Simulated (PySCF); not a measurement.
# AsF3 (SMILES F[As](F)F): r2SCAN/cc-pVDZ

Aim: the energy change on altering one bond length of AsF3 at r2SCAN/cc-pVDZ, from 2 runs. Input form: a Python script.

The results are computed with PySCF 2.14.0.

3 further runs of the same task are left out: 3 set aside as unsound or not needed.

**What was measured.**

NIST CCCBDB quotes, for the gas: dipole moment 2.59 D.

The results are compared with them further down.

**1. The structure to begin with**

AsF3 has 4 atoms, charge 0, and is taken as a singlet. As SMILES, `F[As](F)F`. Geometry: relaxed at PBE0-D4/def2-TZVP.

Bond lengths: F1–As2 1.715 Å, As2–F3 1.715 Å, As2–F4 1.715 Å. Angles: F1–As2–F3 95.9°, F1–As2–F4 95.9°, F3–As2–F4 95.9°.

**2. The energy at r2SCAN/cc-pVDZ**

Input file calc.py:

```python
# arsenic trifluoride
from pyscf import gto, dft

mol = gto.Mole()
mol.atom = '''
F     -0.445870     0.395590     1.362650
As    -0.461950    -0.457240    -0.125630
F      1.203970    -0.865930    -0.112740
F     -0.296160     0.927580    -1.124280
'''
mol.spin = 0
mol.basis = 'cc-pvdz'
mol.verbose = 4
mol.max_memory = 1860
mol.charge = 0
mol.build()

calc0 = dft.RKS(mol)
calc0.xc = 'r2scan'
calc0.conv_tol = 1e-10
calc0.grids.level = 5
calc0.kernel()
if not calc0.converged:
    calc0 = calc0.newton().run(calc0.mo_coeff, calc0.mo_occ)

energy = calc0.e_tot
print(f'total energy: {energy:.8f} hartree')
```

On the command line:

```bash
$ OMP_NUM_THREADS=1 python calc.py
```

Log:

```text
PySCF version 2.14.0

[INPUT] num. atoms = 4
[INPUT] num. electrons = 60
[INPUT] charge = 0
[INPUT] spin (= nelec alpha-beta = 2S) = 0
[INPUT] symmetry False subgroup None
[INPUT] Mole.unit = angstrom
[INPUT] Symbol           X                Y                Z      unit          X                Y                Z       unit  Magmom
[INPUT]  1 F     -0.445870000000   0.395590000000   1.362650000000 AA   -0.842572187160   0.747556757617   2.575035303639 Bohr   0.0
[INPUT]  2 As    -0.461950000000  -0.457240000000  -0.125630000000 AA   -0.872958983243  -0.864058373196  -0.237406293029 Bohr   0.0
[INPUT]  3 F      1.203970000000  -0.865930000000  -0.112740000000 AA    2.275173562193  -1.636370543045  -0.213047723283 Bohr   0.0
[INPUT]  4 F     -0.296160000000   0.927580000000  -1.124280000000 AA   -0.559661289051   1.752872158624  -2.124581287326 Bohr   0.0

nuclear repulsion = 325.340009860451
number of shells = 21
number of NR pGTOs = 155
number of NR cGTOs = 69
basis = cc-pvdz
ecp = {}

******** <class 'pyscf.dft.rks.RKS'> ********
method = RKS
initial guess = minao
damping factor = 0
level_shift factor = 0
DIIS = <class 'pyscf.scf.diis.CDIIS'>
diis_start_cycle = 1
diis_space = 8
diis_damp = 0
SCF conv_tol = 1e-10
SCF conv_tol_grad = None
SCF max_cycles = 50
direct_scf = True
direct_scf_tol = 1e-13
XC library pyscf.dft.libxc version 7.0.0
    S. Lehtola, C. Steigemann, M. J.T. Oliveira, and M. A.L. Marques.,  SoftwareX 7, 1–5 (2018)
XC functionals = r2scan
    J. W. Furness, A. D. Kaplan, J. Ning, J. P. Perdew, and J. Sun.,  J. Phys. Chem. Lett. 11, 8208-8215 (2020)
    J. W. Furness, A. D. Kaplan, J. Ning, J. P. Perdew, and J. Sun.,  J. Phys. Chem. Lett. 11, 9248-9248 (2020)
    J. W. Furness, A. D. Kaplan, J. Ning, J. P. Perdew, and J. Sun.,  J. Phys. Chem. Lett. 11, 8208-8215 (2020)
    J. W. Furness, A. D. Kaplan, J. Ning, J. P. Perdew, and J. Sun.,  J. Phys. Chem. Lett. 11, 9248-9248 (2020)
radial grids:
    Treutler-Ahlrichs [JCP 102, 346 (1995); DOI:10.1063/1.469408] (M4) radial grids

becke partition: Becke, JCP 88, 2547 (1988); DOI:10.1063/1.454033
pruning grids: <function nwchem_prune>
grids dens level: 5
symmetrized grids: False
atomic radii adjust function: <function treutler_atomic_radii_adjust>
small_rho_cutoff = 0
Set gradient conv threshold to 1e-05
Initial guess from minao.
tot grids = 176376
init E= -2534.92298154548
  HOMO = -0.348274069921143  LUMO = -0.0630263132804024  gap/eV = 7.76199
cycle= 1 E= -2535.14806779868  delta_E= -0.225  |g|= 0.986  |ddm|= 1.94
  HOMO = -0.226817943751525  LUMO = -0.0508623196249484  gap/eV = 4.78800
cycle= 2 E= -2534.53995502106  delta_E= 0.608  |g|= 2.08  |ddm|=  1.8
  HOMO = -0.307019910928663  LUMO = -0.0423319613150556  gap/eV = 7.20253
cycle= 3 E= -2535.31908759745  delta_E= -0.779  |g|= 0.0432  |ddm|= 1.27
  HOMO = -0.314852538540252  LUMO = -0.0507236483987462  gap/eV = 7.18731
cycle= 4 E= -2535.31967992277  delta_E= -0.000592  |g|= 0.0198  |ddm|= 0.0869
  HOMO = -0.312458090325732  LUMO = -0.0480380165066332  gap/eV = 7.19524
cycle= 5 E= -2535.31979326884  delta_E= -0.000113  |g|= 0.00128  |ddm|= 0.0223
  HOMO = -0.312434826786598  LUMO = -0.0479654593773422  gap/eV = 7.19658
cycle= 6 E= -2535.31979356619  delta_E= -2.97e-07  |g|= 0.000158  |ddm|= 0.000878
  HOMO = -0.312442446822185  LUMO = -0.0479710750498667  gap/eV = 7.19663
cycle= 7 E= -2535.31979356296  delta_E= 3.23e-09  |g|= 0.000204  |ddm|= 0.00022
  HOMO = -0.312443999223053  LUMO = -0.0479715052443608  gap/eV = 7.19666
cycle= 8 E= -2535.31979357045  delta_E= -7.49e-09  |g|= 8.78e-06  |ddm|= 0.000132
  HOMO = -0.312444728840638  LUMO = -0.0479723931825188  gap/eV = 7.19666
cycle= 9 E= -2535.31979357046  delta_E= -9.09e-12  |g|= 1.36e-06  |ddm|= 8.31e-06
  HOMO = -0.312444380690185  LUMO = -0.0479720339628827  gap/eV = 7.19666
Extra cycle  E= -2535.31979357047  delta_E= -5.46e-12  |g|= 8.85e-07  |ddm|= 2.26e-06
converged SCF energy = -2535.31979357047
total energy: -2535.31979357 hartree
```

Run time: 16 s. Hardware: 1 thread of Intel Xeon Platinum 8488C (Sapphire Rapids), shared host; peak memory 0.37 GiB.

**3. The distorted shape at the same level**

Input file mol.xyz:

```xyz
4
AsF3
F     -0.443458     0.523517     1.585896
As    -0.461950    -0.457240    -0.125630
F      1.203970    -0.865930    -0.112740
F     -0.296160     0.927580    -1.124280
```

Input file run.py:

```python
from pyscf import gto, dft

molecule = gto.M(
    atom='mol.xyz',
    verbose=3,
    basis='cc-pvdz',
    charge=0,
    max_memory=1860,
)

ks = dft.RKS(molecule)
ks.xc = 'r2scan'
ks.conv_tol = 1e-10
ks.grids.level = 5
ks.kernel()
if not ks.converged:
    ks = ks.newton().run(ks.mo_coeff, ks.mo_occ)

etot = ks.e_tot
print('E = %.10f Eh' % etot)
```

On the command line:

```bash
$ OMP_NUM_THREADS=1 python run.py
```

Log:

```text
converged SCF energy = -2535.30287983108
E = -2535.3028798311 Eh
```

It took 15 s on 1 thread of Intel Xeon Platinum 8488C (Sapphire Rapids), shared host; peak memory 0.37 GiB.

**4. Results**

Level: r2SCAN/cc-pVDZ.

```
                                                          quantity           value
                                         first shape: total energy  -2535.31979 Eh
                                        first shape: dipole moment          2.33 D
                                          first shape: HOMO energy        -8.50 eV
                                          first shape: LUMO energy        -1.31 eV
                                        first shape: HOMO–LUMO gap         7.20 eV
                                     distorted shape: total energy  -2535.30288 Eh
                                    distorted shape: dipole moment          3.08 D
                                      distorted shape: HOMO energy        -8.54 eV
                                      distorted shape: LUMO energy        -2.53 eV
                                    distorted shape: HOMO–LUMO gap         6.01 eV
energy change with the F1–As2 bond stretched from 1.715 to 1.973 Å        0.460 eV
```

What this shows: With the F1–As2 bond stretched from 1.715 to 1.973 Å the energy rises by 0.46 eV (10.6 kcal/mol). The first shape isn't relaxed at this level, so the change isn't measured from a minimum. Mulliken charges (first shape) run from -0.34 on F1 to +1.02 on As2. Experiment gives 2.59 D for the dipole moment (NIST CCCBDB), so the computed value is 0.26 D (10 %) too low. Mulliken charges (distorted shape) run from -0.40 on F1 to +1.05 on As2.
